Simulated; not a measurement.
**Ge on ScAl3 (100)**

Aim: for ScAl3, cut and relax a (100) slab, then find where and how strongly Ge adsorbs.

Program: an electronic-structure code. Level of theory: DFT r2SCAN, scalar-relativistic, plane waves, PAW. These are calculated values, not measurements.

## 1. The system as given

Symmetry: Pm-3m, No. 221, cubic system. Conventional cell: a = 4.086 Å, b = 4.086 Å, c = 4.086 Å, α = 90.00°, β = 90.00°, γ = 90.00°. Sc (site symmetry m-3m) has 12 Al at 2.89 Å as nearest neighbours. Al (site symmetry 4/mmm) has 4 Sc at 2.89 Å and 8 Al at 2.89 Å as nearest neighbours.

Structure file:

```
CELL_PARAMETERS angstrom
4.08554 0.00000 0.00000
0.00000 4.08554 0.00000
0.00000 0.00000 4.08554
ATOMIC_POSITIONS crystal
Sc 0.00000 0.00000 0.00000
Al 0.50000 0.00000 0.50000
Al 0.00000 0.50000 0.50000
Al 0.50000 0.50000 0.00000
```

It goes back to an entry of the Materials Project.

It is the result of an earlier relaxation at this level (volume 17.05 Å³/atom; gap on the mesh: none (metal)).

## 2. The slab

Planes are indexed in the bulk's conventional cell (Pm-3m (No. 221)), a = 4.086 Å, b = 4.086 Å, c = 4.086 Å, α = 90.00°, β = 90.00°, γ = 90.00°.

A (100) slab, 6.1 Å thick as cut, with 17 Å of vacuum; its outer planes are ScAl (top) and Al (bottom).

The slab as cut. Its planes from the bottom up:

```tsv
plane	atoms per cell	height over the lowest (Å)
1	Al2	0.00
2	ScAl	2.04
3	Al2	4.09
4	ScAl	6.13
```

## 3. Relaxing the clean slab

The input, input.yaml:

```yaml
crystal:
  lattice:
    - [4.0855365687, 0.0, 0.0]
    - [0.0, 4.0855365687, 0.0]
    - [0.0, 0.0, 23.128304853]
  atoms:
    - { symbol: Al, position: [0.0, 0.5, 0.3675150451] }
    - { symbol: Al, position: [0.5, 0.0, 0.3675150451] }
    - { symbol: Sc, position: [0.0, 0.0, 0.4558383484] }
    - { symbol: Al, position: [0.5, 0.5, 0.4558383484] }
    - { symbol: Al, position: [0.0, 0.5, 0.5441616516] }
    - { symbol: Al, position: [0.5, 0.0, 0.5441616516] }
    - { symbol: Sc, position: [0.0, 0.0, 0.6324849549] }
    - { symbol: Al, position: [0.5, 0.5, 0.6324849549] }
basis:
  ecutwfc: 500
kpoints:
  mp_grid: { grid: [7, 7, 1] }
hamiltonian:
  xc: r2scan
scf:
  occupations: { method: gaussian, width: 0.1 }
output:
  forces: true
  eigenvalues: true
  write_density: true
  write_potential: true
  elf: true
  volumetric_format: npy
relax:
  adjacent_minimum: "off"
  f_tol: 0.03
  max_steps: 70
  constraints: [{ sites: [0, 1, 2, 3] }]
efield:
  axis: 3
  dipole_correction: true
  ramp_width: 0.04
```

Started as:

```
dft run input.yaml --threads 1 --pin off --max-ram 2560MiB --backend cpu --events-out ev --progress --plain --runs-dir out
```

The log of the run:

```text
Warning: RAYON_NUM_THREADS=1 ignored (pool sized by the plan → 1); use --threads N
Engine: dft, aarch64-unknown-linux-gnu
Pseudopotentials: kind: paw
Pseudopotential: Al, paw, valence charge 3, recommended cutoff 500 eV (meta_gga), Al.paw
Pseudopotential: Sc, paw, valence charge 11, recommended cutoff 500 eV (meta_gga), Sc.paw
Functional definition: r2SCAN
  parameter k0 = 0.174
  parameter k1 = 0.065
  parameter a1 = 4.9479
  exchange = r2scan_x(k0 = k0, k1 = k1, a1 = a1)
  correlation = r2scan_c
Crystal: 8 atoms, lattice volume = 386.049 Å³
Basis set: ecut = 500 eV, 9901 PW (Γ), exchange–correlation on 120×120×720 points (64 copies of the dense FFT grid, shifted against one another)
Bands: 28, of which v1, the nominal top of the filled ones, is band 20 counted from 1 (19 counted from 0)
Symmetry: 8 space group operations
Space group: P4mm (ITA 99), of the structure as read, at distance tolerance 7.3e-5 Å
k-points: 10 of 49
Non-local potential: Al, projectors of the file, l = 0: 2, l = 1: 2, l = 2: 1
Non-local potential: Sc, projectors of the file, l = 0: 3, l = 1: 2, l = 2: 3, l = 3: 1
PAW form: soft (Blöchl's): semilocal exchange-correlation on the pseudo side does not see the compensation charge
PAW frozen core: Al, regenerated for the run's functional (the file was generated under x = pbe(κ = 0.804, μ = 0.2195149727645171), c = pbe(β = 0.06672455060314922))
PAW frozen core: Sc, regenerated for the run's functional (the file was generated under x = pbe(κ = 0.804, μ = 0.2195149727645171), c = pbe(β = 0.06672455060314922))
PAW one-centre angular grid: Al, 302 points (default); XC on 160 Gauss nodes
PAW one-centre angular grid: Sc, 590 points (default); XC on 160 Gauss nodes
Initial density: superposition of atomic densities (neutral atoms: chi_scale 0, normalization atom), corrected by the library's trained network
Initial wavefunctions: pseudopotential atomic-orbital guess
Functional: x = r2scan, c = r2scan; τ floored in thin density (d = 2e-4 eV/Å³)
SCF iter   1: F=—  HF=-7524.313538 eV  |F-HF|=—  |Δ(HF+E_count)|=         —  Δρ=7.15e-3  dr2=2.01e0  dr2_τ=3.86e-2  ethr=1.77e-3  p=0.021 e·Å  D=1.01e-2 V/Å  ΔV_dip=-0.23 eV  dr2_dipole=7.75e-1  V_vac-E_F(+/−)=3.83/4.06 eV  ⟨swp⟩=10.8  Hψ=1790  notcnv=0
efield: sawtooth ramp at fractional position 0.9800 (placed from the atoms, in the widest stretch of the axis that holds none; the zero of the levels goes with the place), width 0.0400; the density the first Hamiltonian is built on has a dipole p = 0.021 e·Å; the dipole correction subtracts the counter field D = 1.01e-2 V/Å, which shifts the + side's vacuum level by -0.23 eV against the − side's; the planar-averaged density in the ramp window peaks in size at 5.0e-6 e/Å³
preconditioner: auto → LDOS  [insulator: Δε(μ)=0.110 eV  Ē_g=5.363 eV  σ=0.100 eV  W_gap=0.55  n_scr=40 (ndim 8)  ℏωp=9.3 eV  f_vac=0.534  D(μ)=5.25/eV (n_scr^D=22)  ε∞_Penn≈4.0  β→1.0]
SCF iter   2: F=—  HF=-7524.331090 eV  |F-HF|=—  |Δ(HF+E_count)|=   1.76e-2  Δρ=2.19e-3  dr2=1.09e-1  dr2_τ=4.77e-3  ethr=1.77e-3  p=0.038 e·Å  D=1.78e-2 V/Å  ΔV_dip=-0.41 eV  dr2_dipole=5.73e-2  V_vac-E_F(+/−)=3.87/4.28 eV  ⟨swp⟩=3.0  Hψ=547  notcnv=0  defer=23
SCF iter   3: F=—  HF=-7524.338367 eV  |F-HF|=—  |Δ(HF+E_count)|=   7.28e-3  Δρ=1.39e-3  dr2=3.01e-2  dr2_τ=5.79e-4  ethr=2.74e-4  p=0.053 e·Å  D=2.49e-2 V/Å  ΔV_dip=-0.58 eV  dr2_dipole=1.08e-2  V_vac-E_F(+/−)=3.83/4.40 eV  ⟨swp⟩=2.9  Hψ=471  notcnv=0  defer=23
SCF iter   4: F=—  HF=-7524.336698 eV  |F-HF|=—  |Δ(HF+E_count)|=   1.67e-3  Δρ=2.75e-4  dr2=3.86e-4  dr2_τ=3.59e-5  ethr=7.51e-5  p=0.056 e·Å  D=2.64e-2 V/Å  ΔV_dip=-0.61 eV  dr2_dipole=4.98e-8  V_vac-E_F(+/−)=3.83/4.44 eV  ⟨swp⟩=2.6  Hψ=449  notcnv=0  defer=23
SCF iter   5: F=—  HF=-7524.336697 eV  |F-HF|=—  |Δ(HF+E_count)|=   1.60e-6  Δρ=7.85e-5  dr2=5.52e-5  dr2_τ=1.68e-6  ethr=9.65e-7  p=0.057 e·Å  D=2.68e-2 V/Å  ΔV_dip=-0.62 eV  dr2_dipole=9.72e-6  V_vac-E_F(+/−)=3.83/4.45 eV  ⟨swp⟩=3.1  Hψ=538  notcnv=0  defer=23
SCF iter   6: F=-7524.336705 eV  HF=-7524.336709 eV  |F-HF|=3.96e-6  |Δ(HF+E_count)|=   1.19e-5  Δρ=3.05e-5  dr2=6.96e-6  dr2_τ=2.94e-7  ethr=5.63e-8  p=0.058 e·Å  D=2.71e-2 V/Å  ΔV_dip=-0.63 eV  dr2_dipole=1.56e-6  V_vac-E_F(+/−)=3.83/4.46 eV  ⟨swp⟩=23.7  Hψ=3219  notcnv=0
SCF 1 converged in 6 iterations: F = -7524.336705 eV  dr2 = 6.96e-6
relax step   1: F+E_penalty+E_count = -7524.33670475 eV  Δ(F+E_penalty+E_count) = +0.000e0 eV  max|allowed force component| = 3.547e-1 eV/Å  Δτ_max = 0.0000 Å  (6 SCF iters, dr2 threshold 2.25e-5 eV, accepted)
[... 12 lines left out ...]
relax step   2: F+E_penalty+E_count = -7524.35644275 eV  Δ(F+E_penalty+E_count) = -1.974e-2 eV  max|allowed force component| = 1.569e-1 eV/Å  Δτ_max = 0.1203 Å  (6 SCF iters, dr2 threshold 7.86e-6 eV, accepted)
[... 10 lines left out ...]
relax step   3: F+E_penalty+E_count = -7524.36366519 eV  Δ(F+E_penalty+E_count) = -7.222e-3 eV  max|allowed force component| = 1.576e-2 eV/Å  Δτ_max = 0.0618 Å  (7 SCF iters, dr2 threshold 1.54e-6 eV, accepted)
[... 6 lines left out ...]
relax step   4: F+E_penalty+E_count = -7524.36366526 eV  Δ(F+E_penalty+E_count) = -6.868e-8 eV  max|allowed force component| = 1.579e-2 eV/Å  Δτ_max = 0.0000 Å  (2 SCF iters, accepted)
iter 1 solved again at ethr=2.92e-11 eV; its pass at ethr=3.10e-3 eV (dr2=1.17e-8 eV) is discarded
SCF iter   1: F=—  HF=-7524.363665 eV  |F-HF|=—  |Δ(HF+E_count)|=         —  Δρ=1.53e-6  dr2=1.17e-8  dr2_τ=5.62e-10  ethr=2.92e-11  p=0.067 e·Å  D=3.16e-2 V/Å  ΔV_dip=-0.73 eV  dr2_dipole=9.09e-12  V_vac-E_F(+/−)=3.69/4.42 eV  ⟨swp⟩=1.0  Hψ=1247  notcnv=0
efield: sawtooth ramp at fractional position 0.9800 (kept from the solve that this one continues, or follows in the run), width 0.0400; the density the first Hamiltonian is built on has a dipole p = 0.067 e·Å; the dipole correction subtracts the counter field D = 3.16e-2 V/Å, which shifts the + side's vacuum level by -0.73 eV against the − side's; the planar-averaged density in the ramp window peaks in size at 2.5e-7 e/Å³
SCF iter   2: F=-7524.363665 eV  HF=-7524.363665 eV  |F-HF|=4.42e-9  |Δ(HF+E_count)|=   3.55e-9  Δρ=1.18e-6  dr2=6.73e-9  dr2_τ=3.17e-10  ethr=2.92e-11  p=0.067 e·Å  D=3.16e-2 V/Å  ΔV_dip=-0.73 eV  dr2_dipole=1.25e-11  V_vac-E_F(+/−)=3.69/4.42 eV  ⟨swp⟩=10.3  Hψ=1795  notcnv=0
SCF 5 converged in 2 iterations: F = -7524.363665 eV  dr2 = 6.73e-9
WARN: The output density's exchange-correlation potential varies sharply where the density is thin. Do not read a vacuum level from v_tot or v_xc, or from such a field of the output density. On a cell that repeats whose density bears no net charge and no dipole along the vacuum's axis use v_es (v_loc + v_h of the components); under efield.dipole_correction with no amplitude use v_es + v_field, which holds any external_charges[].barrier, or the levels of the report's work_function block, which leave it out; under a non-zero efield.amplitude the vacuum is tilted and has no level; on a cell that repeats and bears such a dipole with no correction it is tilted too, and efield.dipole_correction with no amplitude gives each side of its ramp a level where efield: is served; in a cell that repeats whose density bears a net charge (total_charge, or a fill off its count) it is curved and has none; of a slab under crystal.periodic whose density bears no net charge use v_es, which has a level on each side, short of where the two are joined; of another it falls or rises all the way out and has none; of a slab beside external_charges read slab_vacuum_level instead, which it has where they leave it neutral. The grid or the basis barely resolves most such structure, and the values can differ between equally converged runs; as a rule a tighter scf.convergence.dr2_threshold does not remove it. Where the density itself ripples (under the LDA too) a higher basis.ecutwfc lessens it. The files hold the spikes' plane waves up to the density's cutoff. Files: v_tot_of_output_density and the like, and their columns of v_z.tsv (output.write_potential); v_xc_of_output_density and the like, and their columns of v_comp_z.tsv (output.write_potential_components). Measured: with its Gaussian average of σ = 0.25 Å subtracted twice, the exchange-correlation potential is over 0.1 eV at 1555 of the grid points where the equally averaged density (valence and model cores) is under 1e-3 e/Å³, and 0.599 eV at the most among them, at an averaged density of 7.4e-9 e/Å³. The input density's (outcome.potential() and, of a run that writes arrays, v_tot and v_xc) is over 0.1 eV, so measured, at 93 points of its own thin density, 0.371 eV at the most. See output.write_potential in the manual, Limitations
SCF converged after 2 iterations
Free energy (F): -7524.363665 eV
Harris-Foulkes:  -7524.363665 eV  (|F-HF|=4.42e-9)
Internal energy: -7524.337255 eV  (E = F + TS)
E sigma→0 (E₀):  -7524.350460 eV
Entropy (-TS):   -0.026411 eV (-3.301 meV/atom)
Fermi energy:    0.723646 eV
Dipole field:    D = 0.031620 V/Å  (p = 0.067460 e·Å, saw-weighted, corrected)
Work function:   Φ+ = 3.6899 eV   Φ− = 4.4212 eV
Levels:          The Fermi level and band energies are counted from a zero that moves with the ramp; work functions are not
--- Per-component energies (eV) ---
  E_band       = -615.421811
  E_kinetic    = 657.323474
  E_local      = -16266.220151  (includes V_loc(G=0)·N_el)
  E_nonlocal   = 223.929149
  E_hartree    = 7737.820747
  E_xc         = -417.938835
  E_vxc        = -465.912637  (∫ρ·V_xc dr)
  E_paw        = -4767.962184  (= ΣΔE_a)
  E_vpaw       = -265.367460  (= ΣTr[D̂ρ^β])
  E_aug_tail   = 0.000005  (compensation charges beyond the density's cutoff)
  E_vtau       = 25.717124  (kinetic-family band-sum trace: ∫τ·v_τ [+ j·A + Jᵃ·Aᵃ] dr)
  E_efield     = 0.001067  (sawtooth field / dipole correction)
  E_vefield    = -0.535051  (∫n·V_field dr)
  E_ewald      = 5309.547107
  E_core_change = -0.837632  (= ΣΔE_core)
  E_smearing   = -0.026411  (= −TS)
  E_closure    = 0.000000  (closes the sum)
  Σ components = -7524.363665   (vs F -7524.363665, Δ=0.00e0)
--- Forces (eV/Å), atoms counted from 1 ---
  atom   1  Al    -0.00000000     0.00000000    -0.16229548
  atom   2  Al    -0.00000000     0.00000000    -0.16229548
  atom   3  Sc     0.00000000    -0.00000000     0.39586884
  atom   4  Al    -0.00000000    -0.00000000    -0.10265151
  atom   5  Al     0.00000000     0.00000000     0.01573518
  atom   6  Al    -0.00000000    -0.00000000     0.01573518
  atom   7  Sc    -0.00000000     0.00000000    -0.00699383
  atom   8  Al     0.00000000     0.00000000     0.00687726
  max |Σ_I F_I| component: 1.98e-5 eV/Å
--- Band table (eV; the first three rows and the last of 10) ---
  k-point 0: bands = ["-51.1754", "-50.3818", "-28.9962", "-28.7627", "-28.7627", "-28.1146", "-28.0920", "-28.0920", "-9.3507", "-8.0415", "-5.6617", "-3.2694", "-1.4835", "-1.1547", "-1.1547", "-0.6395", "-0.4768", "-0.3047", "-0.3047", "0.3368", "1.8684", "1.8684", "1.8905", "2.1559", "2.4324", "2.6759", "2.7210", "2.9163"]
[... 3 lines left out ...]
--- Relaxed structure (4 steps of the walk, 4 accepted, 0 SCFs on fresh bases) ---
  F+E_penalty+E_count = -7524.36366526 eV   max|allowed force component| = 1.579e-2 eV/Å
  atoms:
    - { symbol: Al, position: [0.0, 0.5, 0.36751504510000005] }
    - { symbol: Al, position: [0.5, 0.0, 0.36751504510000005] }
    - { symbol: Sc, position: [0.0, 0.0, 0.45583834840000004] }
    - { symbol: Al, position: [0.5, 0.5, 0.45583834840000004] }
    - { symbol: Al, position: [1.7372306558459927e-18, 0.5, 0.5457411329599513] }
    - { symbol: Al, position: [0.5, 0.0, 0.5457411329599513] }
    - { symbol: Sc, position: [2.780986210305138e-18, 0.0, 0.6350134135515195] }
    - { symbol: Al, position: [0.5, 0.5, 0.6293714467770697] }
```

Wall time 2.2 min (1 thread of Arm Neoverse V1, shared host); peak memory 1.1 GiB.

Relaxation path:

```csv
step,energy from step 1 (eV/cell),largest force component (eV/Å)
1,0.0000,0.3547
2,-0.0197,0.1569
3,-0.0270,0.0158
4,-0.0270,0.0158
```

Step 1 is the start.

A dipole layer in the vacuum cancels the field that periodic copies would set up if the slab's two faces differ.

Atoms 1, 2, 3, 4, counted from 1, stay fixed.

From the log: work function 3.69 eV (top face), 4.42 eV (bottom face); dipole along +c 0.067 e·Å per cell.

Plane-averaged electrostatic potential energy of an electron across the slab, counted from the Fermi level:

(z (Å), V (eV)): (2.57, 4.42), (2.83, 4.42), (3.34, 4.42), (3.60, 4.42), (4.11, 4.42), (4.37, 4.42), (4.88, 4.42), (5.14, 4.41), (5.40, 4.40), (5.91, 4.34), (6.17, 4.26), (6.68, 3.85), (6.94, 3.36), (7.45, 0.96), (7.71, -1.69), (7.97, -4.39), (8.48, -5.64), (8.74, -5.55), (9.25, -3.19), (9.51, -2.05), (10.02, -6.41), (10.28, -9.17), (10.54, -10.36), (11.05, -6.55), (11.31, -3.51), (11.82, -2.73), (12.08, -4.69), (12.59, -5.70), (12.85, -5.64), (13.11, -5.10), (13.62, -2.40), (13.88, -3.82), (14.39, -8.91), (14.65, -10.27), (15.16, -6.47), (15.42, -2.78), (15.68, -0.08), (16.19, 2.42), (16.45, 2.97), (16.96, 3.46), (17.22, 3.56), (17.73, 3.65), (17.99, 3.67), (18.25, 3.68), (18.76, 3.69), (19.02, 3.69), (19.53, 3.69), (19.79, 3.69), (20.30, 3.69), (20.56, 3.69)

Density in a lattice plane of the grid's cell (edges 4.09 and 23.13 Å, at 0.000 of the third edge), which holds Al and Sc.

Values in e/Å³, 12 rows by 6 columns:
```
0.00 0.00 0.00 0.00 0.00 0.00
0.00 0.00 0.00 0.00 0.00 0.00
0.00 0.00 0.00 0.00 0.00 0.00
1.81 0.36 0.07 0.07 0.07 0.36
0.17 0.16 0.21 0.21 0.21 0.16
0.29 0.18 0.19 0.21 0.19 0.18
0.67 0.24 0.18 0.20 0.18 0.24
0.06 0.08 0.14 0.13 0.14 0.08
0.00 0.00 0.00 0.00 0.00 0.00
0.00 0.00 0.00 0.00 0.00 0.00
0.00 0.00 0.00 0.00 0.00 0.00
0.00 0.00 0.00 0.00 0.00 0.00
```
Columns run along the first of these edges and rows up along the second, over one cell in 6 and 12 even steps from the bottom left corner. Atoms in the plane (fractional): Al at (0.50, 0.37), Sc at (0.00, 0.46), Al at (0.50, 0.55), Sc at (0.00, 0.64).

ELF in the same plane.

Ten even steps from '0' (0.00) to '9' (0.70):
```
000000
000000
000000
000000
000000
002420
681618
726962
683238
118981
191619
148484
487178
026862
000000
000000
000000
000000
000000
000000
```
Columns run along the first of these edges and rows up along the second, over one cell in 6 and 20 even steps from the bottom left corner. Atoms in the plane (fractional): Al at (0.50, 0.37), Sc at (0.00, 0.46), Al at (0.50, 0.55), Sc at (0.00, 0.64).

Both are smooth fields of the valence electrons: close to the nuclei they are not physical.

Maxima of ELF outside the ion cores: 0.87 beside Al, off the lines to its neighbours, 1.2 Å from Al; 0.80 on the Al–Al line, 1.2 Å from Al.

(Part 1 of 4 ends here.)
